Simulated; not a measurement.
**HfO2: random displacements**

Aim: for HfO2, compute energies and forces of randomly disturbed cells.

Method: DFT LDA, scalar-relativistic, plane waves, PAW.

2 further runs of the same task are left out: 2 that didn't finish. Runs told in other sessions of the task aren't counted.

## (1) Starting point

Symmetry: P4_2/mnm, No. 136, tetragonal system. The conventional cell has a = 4.814 Å, b = 4.814 Å, c = 3.205 Å, α = 90.00°, β = 90.00°, γ = 90.00°. Around Hf (site symmetry mmm) lie 6 O at 2.08 Å. O (site symmetry m2m) has 3 Hf at 2.08 Å in its first shell of neighbours.

As a file:

```xyz
6
Lattice="4.8135 0.0000 0.0000 0.0000 4.8135 0.0000 0.0000 0.0000 3.2054" Properties=species:S:1:pos:R:3 pbc="T T T"
Hf    0.0000    0.0000    0.0000
Hf    2.4068    2.4068    1.6027
O     0.9384    3.8751    1.6027
O     1.4683    1.4683    0.0000
O     3.3452    3.3452    0.0000
O     3.8751    0.9384    1.6027
```

It goes back to an entry of the Materials Project, which need not be the stable form.

The cell is taken as given, not relaxed at this level.

## (2) The reference cell

Reference values: F = -33185.8559 eV; pressure -3.88 GPa; largest force 0.036 eV/Å; gap on the mesh 3.82 eV. It was computed beforehand with the settings of the runs below.

## (3) Setting up random displacements

All atoms are moved at random with no net shift, in some cells together with a random strain.

## (4) At rms move = 0.146 Å

Input file input.yaml:

```yaml
crystal:
  lattice:
    - [4.7539768156, -0.0105439045, 0.1169779298]
    - [-0.0105439045, 4.6485334444, -0.1416822755]
    - [0.0778976398, -0.0943486936, 3.1768687053]
  atoms:
    - { symbol: Hf, position: [0.0121983219, 0.0008904871, -0.0108155449] }
    - { symbol: Hf, position: [0.5112226067, 0.516146197, 0.5866250272] }
    - { symbol: O, position: [0.189399611, 0.7887460659, 0.491839348] }
    - { symbol: O, position: [0.2938369266, 0.2918288337, -0.0102498659] }
    - { symbol: O, position: [0.6959796425, 0.6944358007, -0.0256616646] }
    - { symbol: O, position: [0.7973628913, 0.2079526156, 0.4682627002] }
basis:
  ecutwfc: 420
kpoints:
  mp_grid: { grid: [6, 6, 8] }
hamiltonian:
  xc: lda
scf:
  occupations: { method: gaussian, width: 0.05 }
output:
  forces: true
  stress: true
  eigenvalues: true
  write_density: true
  write_potential: true
  elf: true
  volumetric_format: npy
```

On the command line:

```sh
$ dft run input.yaml --threads 2 --pin off --max-ram 5120MiB --backend cpu --events-out ev --progress --plain --runs-dir out
```

Output (excerpt; [...] marks lines left out):

```text
Warning: RAYON_NUM_THREADS=2 ignored (pool sized by the plan → 2); use --threads N
[...]
Pseudopotentials: kind: paw
Pseudopotential: Hf, paw, valence charge 26, recommended cutoff 420 eV (normal), Hf.paw
Pseudopotential: O, paw, valence charge 6, recommended cutoff 420 eV (normal), O.paw
Functional definition: SPW92
[...]
Crystal: 6 atoms, lattice volume = 70.100 Å³
Basis set: ecut = 420 eV, 1373 PW (Γ)
Bands: 46, of which v1, the nominal top of the filled ones, is band 38 counted from 1 (37 counted from 0)
Symmetry: 1 space group operations
Space group: P1 (ITA 1), of the structure as read, at distance tolerance 4.1e-5 Å
k-points: 148 of 288 (time reversal used)
[...]
SCF iter   1: F=—  HF=-33184.315172 eV  |F-HF|=—  |Δ(HF+E_count)|=         —  Δρ=1.96e-2  dr2=2.44e-1  ethr=1.77e-3  ⟨swp⟩=6.1  Hψ=23052  notcnv=0  defer=55
[...]
SCF iter   8: F=-33184.251411 eV  HF=-33184.251411 eV  |F-HF|=7.67e-8  |Δ(HF+E_count)|=   3.92e-8  Δρ=8.25e-6  dr2=6.07e-8  ethr=1.32e-10  ⟨swp⟩=14.8  Hψ=53524  notcnv=0
[...]
SCF converged after 8 iterations
Free energy (F): -33184.251411 eV
[...]
E sigma→0 (E₀):  -33184.251411 eV
Fermi energy:    15.248958 eV
[...]
--- Forces (eV/Å), atoms counted from 1 ---
  atom   1  Hf    -0.93402166     0.08916520     0.58343887
  atom   2  Hf    -3.90524286    -3.76532885    -6.58741191
  atom   3  O     -0.10282707     0.22025091    -1.67213127
  atom   4  O      1.32922964     1.18460902     0.44769235
  atom   5  O      3.15463459     3.15899026     6.03256026
  atom   6  O      0.45816770    -0.88773487     1.19575318
[...]
--- Stress (GPa, compression-positive) ---
       22.376439      11.130354       2.019581
       11.130354      21.508707      20.001020
        2.019581      20.001020      23.556752
  P = ⅓ Tr σ = 22.4806 GPa (224.806 kbar)
--- Band table (eV; the first three rows and the last of 148) ---
[...]
```

Run time: 14 s. Hardware: 2 threads of Intel Xeon 6975P-C (Granite Rapids), shared host; peak memory 0.63 GiB.

Density in a lattice plane of the grid's cell (edges 4.76 and 4.65 Å, at 0.974 of the third edge), which holds Hf and O.

Ten even steps from ' ' (0.04 e/Å³) to '@' (33.32 e/Å³):
```
####==::                                  ..--++
==--::..                                    ..--
....                                          ..
                                                
                              ........          
                              ..::::....        
                              ........          
                                ....            
                                                
                                                
                                                
                                                
            ......                              
          ....::....                            
          ....::....                            
            ......                              
....                                          ..
==--::..                                    ..--
####==::                                  ..--++
@@@@**::..                                ..==##
```
Columns run along the first of these edges and rows up along the second, over one cell in 24 and 20 even steps from the bottom left corner. Atoms in the plane (fractional): Hf at (0.01, 0.00), O at (0.29, 0.29), O at (0.70, 0.69).

ELF in the same plane.

Ten even steps from '0' (0.02) to '9' (0.85):
```
999973000000001222114899
999851000000135666412589
876420000001468899852257
332100000002689999996212
000000000013799876899510
000000000013699743699841
000000000002589865799851
000000000001368988999741
000012222100136899987520
000245665311012577764200
003578998752101233321000
025799999985210001000000
026899767998520000000000
015898535899630000000000
012699756898630000000000
332369989998520000000013
775336899986310000001357
999632477764100000002689
999962124421000000014899
999973000100000000015899
```
Columns run along the first of these edges and rows up along the second, over one cell in 24 and 20 even steps from the bottom left corner. Atoms in the plane (fractional): Hf at (0.01, 0.00), O at (0.29, 0.29), O at (0.70, 0.69).

Both are smooth fields of the valence electrons: close to the nuclei they are not physical.

The highest ELF values outside the cores: 0.85 beside O, off the lines to its neighbours, 0.6 Å from O; 0.84 in the shell around O, 0.6 Å from O.

## (5) A further run, with the input changed

Edit input.yaml of step 4 so:

```diff
@@ -15,3 +15,3 @@
 kpoints:
-  mp_grid: { grid: [6, 6, 8] }
+  mp_grid: { grid: [1, 1, 1] }
 hamiltonian:
@@ -20,9 +20,6 @@
   occupations: { method: gaussian, width: 0.05 }
+  max_iter: 75
 output:
   forces: true
+  eigenvalues: true
   stress: true
-  eigenvalues: true
-  write_density: true
-  write_potential: true
-  elf: true
-  volumetric_format: npy
```

On the command line:

```sh
$ dft run input.yaml --threads 2 --pin off --max-ram 5120MiB --backend cpu --events-out ev --progress --plain --runs-dir out
```

Output (excerpt; [...] marks lines left out):

```text
Warning: RAYON_NUM_THREADS=2 ignored (pool sized by the plan → 2); use --threads N
[...]
[... 4 set-up lines as earlier in the session ...]
[...]
Crystal: 6 atoms, lattice volume = 70.100 Å³
Basis set: ecut = 420 eV, 1373 PW (Γ)
Bands: 46, of which v1, the nominal top of the filled ones, is band 38 counted from 1 (37 counted from 0)
[... 2 set-up lines as earlier in the session ...]
k-points: 1
[...]
SCF iter   1: F=—  HF=-33181.419176 eV  |F-HF|=—  |Δ(HF+E_count)|=         —  Δρ=2.92e-2  dr2=5.28e-1  ethr=1.77e-3  ⟨swp⟩=5.0  Hψ=154  notcnv=0
[...]
SCF iter  10: F=-33181.229969 eV  HF=-33181.229969 eV  |F-HF|=4.56e-8  |Δ(HF+E_count)|=   4.01e-8  Δρ=9.30e-6  dr2=5.60e-8  ethr=1.32e-10  ⟨swp⟩=5.0  Hψ=182  notcnv=0
[...]
SCF converged after 10 iterations
Free energy (F): -33181.229969 eV
[...]
E sigma→0 (E₀):  -33181.229969 eV
Fermi energy:    15.549312 eV
[...]
--- Forces (eV/Å), atoms counted from 1 ---
  atom   1  Hf     1.47119723    -0.08615979     4.25858294
  atom   2  Hf    -1.01029497    -2.00432583    -1.94952360
  atom   3  O     -3.61357952     2.91671704    -3.36829404
  atom   4  O      2.34530365     2.58750218    -1.91954723
  atom   5  O     -1.14347839    -0.46396590     3.82256987
  atom   6  O      1.95094503    -2.94969980    -0.84372622
[...]
--- Stress (GPa, compression-positive) ---
       15.326940      12.248271       3.706586
       12.248270      11.576973      21.022015
        3.706585      21.022015      48.175901
  P = ⅓ Tr σ = 25.0266 GPa (250.266 kbar)
--- Band table (eV) ---
[...]
```

Run time: 0.34 s. Hardware: 2 threads of Intel Xeon 6975P-C (Granite Rapids), shared host; peak memory 0.33 GiB.

## (6) Checking the result

The run converged and reported no error. Convergence says nothing about whether the input makes sense.

Look at the input: kpoints.mp_grid.grid is [1, 1, 1]. One k-point can't sample the Brillouin zone of so small a cell.

The way back: set kpoints.mp_grid.grid to [6, 6, 8].

| run | ending | energy change | pressure (GPa) | gap (eV) | force (eV/Å) | cycles | time |
| --- | --- | --- | --- | --- | --- | --- | --- |
| step 4 | converged | 0 | 22.5 | 4.01 | 8.53 | 8 | 14 s |
| altered | converged | +503.6 meV/atom | 25.0 | 3.46 | 5.74 | 10 | 0.34 s |

Changing the k-point mesh moves the energy by +503.6 meV/atom, and the pressure goes from 22.5 to 25.0 GPa, the gap on the mesh goes from 4.01 to 3.46 eV and the largest force goes from 8.53 to 5.74 eV/Å. The energy is not variational in the mesh, so the sign tells nothing. A gap read on a mesh depends on which points the mesh holds, and a coarse mesh shifts the density too.

## (7) At rms move = 0.157 Å

Input file input.yaml:

```yaml
crystal:
  lattice:
    - [4.81353299, 0.0, 0.0]
    - [0.0, 4.81353299, 0.0]
    - [0.0, 0.0, 3.20541541]
  atoms:
    - { symbol: Hf, position: [-0.0303767926, 0.0051900536, -0.0240138225] }
    - { symbol: Hf, position: [0.5189586578, 0.5048970885, 0.5146176369] }
    - { symbol: O, position: [0.1915443542, 0.7973434069, 0.4768099711] }
    - { symbol: O, position: [0.3069362145, 0.2693794139, 0.0071836254] }
    - { symbol: O, position: [0.7006664681, 0.6834379417, -0.0160857434] }
    - { symbol: O, position: [0.812271098, 0.2397520955, 0.5414883325] }
basis:
  ecutwfc: 420
kpoints:
  mp_grid: { grid: [6, 6, 8] }
hamiltonian:
  xc: lda
scf:
  occupations: { method: gaussian, width: 0.05 }
output:
  forces: true
  stress: true
  eigenvalues: true
```

On the command line:

```sh
$ dft run input.yaml --threads 2 --pin off --max-ram 5120MiB --backend cpu --events-out ev --progress --plain --runs-dir out
```

Output (excerpt; [...] marks lines left out):

```text
Warning: RAYON_NUM_THREADS=2 ignored (pool sized by the plan → 2); use --threads N
[...]
[... 4 set-up lines as earlier in the session ...]
[...]
Crystal: 6 atoms, lattice volume = 74.270 Å³
Basis set: ecut = 420 eV, 1439 PW (Γ)
Bands: 46, of which v1, the nominal top of the filled ones, is band 38 counted from 1 (37 counted from 0)
[... 1 set-up line as earlier in the session ...]
Space group: P1 (ITA 1), of the structure as read, at distance tolerance 4.2e-5 Å
k-points: 148 of 288 (time reversal used)
[...]
SCF iter   1: F=—  HF=-33184.819936 eV  |F-HF|=—  |Δ(HF+E_count)|=         —  Δρ=1.94e-2  dr2=2.62e-1  ethr=1.77e-3  ⟨swp⟩=5.9  Hψ=22642  notcnv=0  defer=34
[...]
SCF iter   8: F=-33184.755720 eV  HF=-33184.755720 eV  |F-HF|=1.08e-8  |Δ(HF+E_count)|=   6.90e-8  Δρ=6.94e-6  dr2=4.85e-8  ethr=1.32e-10  ⟨swp⟩=8.2  Hψ=27539  notcnv=0
[...]
SCF converged after 8 iterations
Free energy (F): -33184.755720 eV
[...]
E sigma→0 (E₀):  -33184.755720 eV
Fermi energy:    14.240411 eV
[...]
--- Forces (eV/Å), atoms counted from 1 ---
  atom   1  Hf     3.74286261    -0.33854115     1.03246632
  atom   2  Hf    -4.79786914    -0.12958100    -1.11176490
  atom   3  O     -1.16115836     0.70582844     0.75564463
  atom   4  O      0.93847736     1.23105922    -0.21209233
  atom   5  O     -0.09976375     0.82709762     1.43703789
  atom   6  O      1.37746408    -2.29582359    -1.90130971
[...]
--- Stress (GPa, compression-positive) ---
       -1.936483      -2.872060       5.843663
       -2.872060       1.399337      -1.408594
        5.843662      -1.408594      -2.012762
  P = ⅓ Tr σ = -0.8500 GPa (-8.500 kbar)
--- Band table (eV; the first three rows and the last of 148) ---
[...]
```

Run time: 11 s. Hardware: 2 threads of Intel Xeon 6975P-C (Granite Rapids), shared host; peak memory 0.61 GiB.

## (8) Changed: accuracy low, ecutwfc left out

Edit input.yaml of step 7 so:

```diff
@@ -12,4 +12,2 @@
     - { symbol: O, position: [0.812271098, 0.2397520955, 0.5414883325] }
-basis:
-  ecutwfc: 420
 kpoints:
@@ -22,3 +20,4 @@
   forces: true
+  eigenvalues: true
   stress: true
-  eigenvalues: true
+accuracy: low
```

On the command line:

```sh
$ dft run input.yaml --threads 2 --pin off --max-ram 5120MiB --backend cpu --events-out ev --progress --plain --runs-dir out
```

Output (excerpt; [...] marks lines left out):

```text
Warning: RAYON_NUM_THREADS=2 ignored (pool sized by the plan → 2); use --threads N
[...]
[... 4 set-up lines as earlier in the session ...]
[...]
Crystal: 6 atoms, lattice volume = 74.270 Å³
Basis set: ecut = 420 eV, 1439 PW (Γ)
Bands: 46, of which v1, the nominal top of the filled ones, is band 38 counted from 1 (37 counted from 0)
[... 2 set-up lines as earlier in the session ...]
k-points: 148 of 288 (time reversal used)
[...]
SCF iter   1: F=—  HF=-33184.819936 eV  |F-HF|=—  |Δ(HF+E_count)|=         —  Δρ=1.94e-2  dr2=2.62e-1  ethr=1.77e-3  ⟨swp⟩=5.9  Hψ=22642  notcnv=0  defer=34
[...]
SCF iter   8: F=-33184.755720 eV  HF=-33184.755720 eV  |F-HF|=1.08e-8  |Δ(HF+E_count)|=   6.90e-8  Δρ=6.94e-6  dr2=4.85e-8  ethr=1.32e-10  ⟨swp⟩=8.2  Hψ=27539  notcnv=0
[...]
SCF converged after 8 iterations
Free energy (F): -33184.755720 eV
[...]
E sigma→0 (E₀):  -33184.755720 eV
Fermi energy:    14.240411 eV
[...]
--- Forces (eV/Å), atoms counted from 1 ---
  atom   1  Hf     3.74286261    -0.33854115     1.03246632
  atom   2  Hf    -4.79786914    -0.12958100    -1.11176490
  atom   3  O     -1.16115836     0.70582844     0.75564463
  atom   4  O      0.93847736     1.23105922    -0.21209233
  atom   5  O     -0.09976375     0.82709762     1.43703789
  atom   6  O      1.37746408    -2.29582359    -1.90130971
[...]
--- Stress (GPa, compression-positive) ---
       -1.936483      -2.872060       5.843663
       -2.872060       1.399337      -1.408594
        5.843662      -1.408594      -2.012762
  P = ⅓ Tr σ = -0.8500 GPa (-8.500 kbar)
--- Band table (eV; the first three rows and the last of 148) ---
[...]
```

Wall time 11 s (2 threads of Intel Xeon 6975P-C (Granite Rapids), shared host); peak memory 0.64 GiB.

| run | ending | energy change | pressure (GPa) | gap (eV) | force (eV/Å) | cycles | time |
| --- | --- | --- | --- | --- | --- | --- | --- |
| step 7 | converged | 0 | -0.8 | 3.01 | 4.93 | 8 | 11 s |
| variant | converged | 0.0 meV/atom | -0.8 | 3.01 | 4.93 | 8 | 11 s |

The changed keys (accuracy and ecutwfc) make no visible difference here (energy 0.0 meV/atom).

## (9) At rms move = 0.165 Å

Input file input.yaml:

```yaml
crystal:
  lattice:
    - [4.9631021483, -0.1003597922, 0.0428116023]
    - [-0.1003597922, 4.6737138649, 0.1892763617]
    - [0.0285089912, 0.1260424241, 3.6401733971]
  atoms:
    - { symbol: Hf, position: [-0.0078244057, -0.045377329, 0.0055359267] }
    - { symbol: Hf, position: [0.514472419, 0.5326972785, 0.4524810137] }
    - { symbol: O, position: [0.2025335424, 0.7807512812, 0.5194215077] }
    - { symbol: O, position: [0.2833746697, 0.3025576702, 0.0244741033] }
    - { symbol: O, position: [0.6933138528, 0.7226317161, -0.0113179149] }
    - { symbol: O, position: [0.8141299218, 0.206739383, 0.5094053636] }
basis:
  ecutwfc: 420
kpoints:
  mp_grid: { grid: [6, 6, 8] }
hamiltonian:
  xc: lda
scf:
  occupations: { method: gaussian, width: 0.05 }
output:
  forces: true
  stress: true
  eigenvalues: true
```

On the command line:

```sh
$ dft run input.yaml --threads 2 --pin off --max-ram 5120MiB --backend cpu --events-out ev --progress --plain --runs-dir out
```

Output (excerpt; [...] marks lines left out):

```text
[...]
SCF converged after 9 iterations
Free energy (F): -33182.417938 eV
[...]
E sigma→0 (E₀):  -33182.417938 eV
Fermi energy:    11.911468 eV
[...]
--- Forces (eV/Å), atoms counted from 1 ---
  atom   1  Hf     5.61733150     5.41578512    -0.47339274
  atom   2  Hf    -1.44711223    -3.52469751     0.19333079
  atom   3  O     -1.12027467     0.79800154    -0.14918668
  atom   4  O      1.38170858     1.01307666     0.51890964
  atom   5  O     -3.94173631    -3.06996246    -0.21669133
  atom   6  O     -0.48997245    -0.63235027     0.12693386
[...]
--- Stress (GPa, compression-positive) ---
       -7.425764      13.551973      -4.478573
       13.551974     -13.218733      -7.782803
       -4.478573      -7.782803     -38.188361
  P = ⅓ Tr σ = -19.6110 GPa (-196.110 kbar)
--- Band table (eV; the first three rows and the last of 148) ---
[...]
```

Run time: 14 s. Hardware: 2 threads of Intel Xeon 6975P-C (Granite Rapids), shared host; peak memory 0.68 GiB.

## (10) Changing settings: mp_grid.grid [4, 4, 5], mixing.algorithm anderson, mixing.beta 0.7, mixing.ndim 4

Edit input.yaml of step 9 so:

```diff
@@ -15,3 +15,3 @@
 kpoints:
-  mp_grid: { grid: [6, 6, 8] }
+  mp_grid: { grid: [4, 4, 5] }
 hamiltonian:
@@ -20,5 +20,6 @@
   occupations: { method: gaussian, width: 0.05 }
+  mixing: { algorithm: anderson, beta: 0.7, ndim: 4 }
 output:
   forces: true
+  eigenvalues: true
   stress: true
-  eigenvalues: true
```

On the command line:

```sh
$ dft run input.yaml --threads 2 --pin off --max-ram 5120MiB --backend cpu --events-out ev --progress --plain --runs-dir out
```

Output (excerpt; [...] marks lines left out):

```text
Warning: RAYON_NUM_THREADS=2 ignored (pool sized by the plan → 2); use --threads N
[...]
[... 4 set-up lines as earlier in the session ...]
[...]
Crystal: 6 atoms, lattice volume = 84.276 Å³
Basis set: ecut = 420 eV, 1637 PW (Γ)
Bands: 46, of which v1, the nominal top of the filled ones, is band 38 counted from 1 (37 counted from 0)
[... 1 set-up line as earlier in the session ...]
Space group: P1 (ITA 1), of the structure as read, at distance tolerance 4.4e-5 Å
k-points: 42 of 80 (time reversal used)
[...]
SCF iter   1: F=—  HF=-33182.482206 eV  |F-HF|=—  |Δ(HF+E_count)|=         —  Δρ=1.88e-2  dr2=2.87e-1  ethr=1.77e-3  ⟨swp⟩=5.8  Hψ=6576  notcnv=0  defer=8
[...]
SCF converged after 9 iterations
Stability not checked: this state was not tested for a lower state beside it, because the mixer in use, unlike msr1, does not test its closes by its own steps (another_mixer; see scf.mixing.algorithm and scf.lower_state_search)
Free energy (F): -33182.417845 eV
[...]
E sigma→0 (E₀):  -33182.417845 eV
Fermi energy:    11.911534 eV
[...]
--- Forces (eV/Å), atoms counted from 1 ---
  atom   1  Hf     5.61734713     5.41571300    -0.47381287
  atom   2  Hf    -1.44735950    -3.52477294     0.19263794
  atom   3  O     -1.12014983     0.79776032    -0.14920840
  atom   4  O      1.38180058     1.01344515     0.51933789
  atom   5  O     -3.94161629    -3.06967805    -0.21614027
  atom   6  O     -0.48999800    -0.63255059     0.12715253
[...]
--- Stress (GPa, compression-positive) ---
       -7.430496      13.552544      -4.479239
       13.552545     -13.223379      -7.783357
       -4.479239      -7.783357     -38.183469
  P = ⅓ Tr σ = -19.6124 GPa (-196.124 kbar)
--- Band table (eV; the first three rows and the last of 42) ---
[...]
```

Run time: 4.1 s. Hardware: 2 threads of Intel Xeon 6975P-C (Granite Rapids), shared host; peak memory 0.43 GiB.

| run | ending | energy change | pressure (GPa) | gap (eV) | force (eV/Å) | cycles | time |
| --- | --- | --- | --- | --- | --- | --- | --- |
| step 9 | converged | 0 | -19.6 | 2.30 | 7.82 | 9 | 14 s |
| variant | converged | 0.0 meV/atom | -19.6 | 2.30 | 7.82 | 9 | 4.1 s |

Changing the k-point mesh and mixing leaves the energy as it was (0.0 meV/atom). Cost: 4.1 s against 14 s.

(Continued in part 2 of 2.)
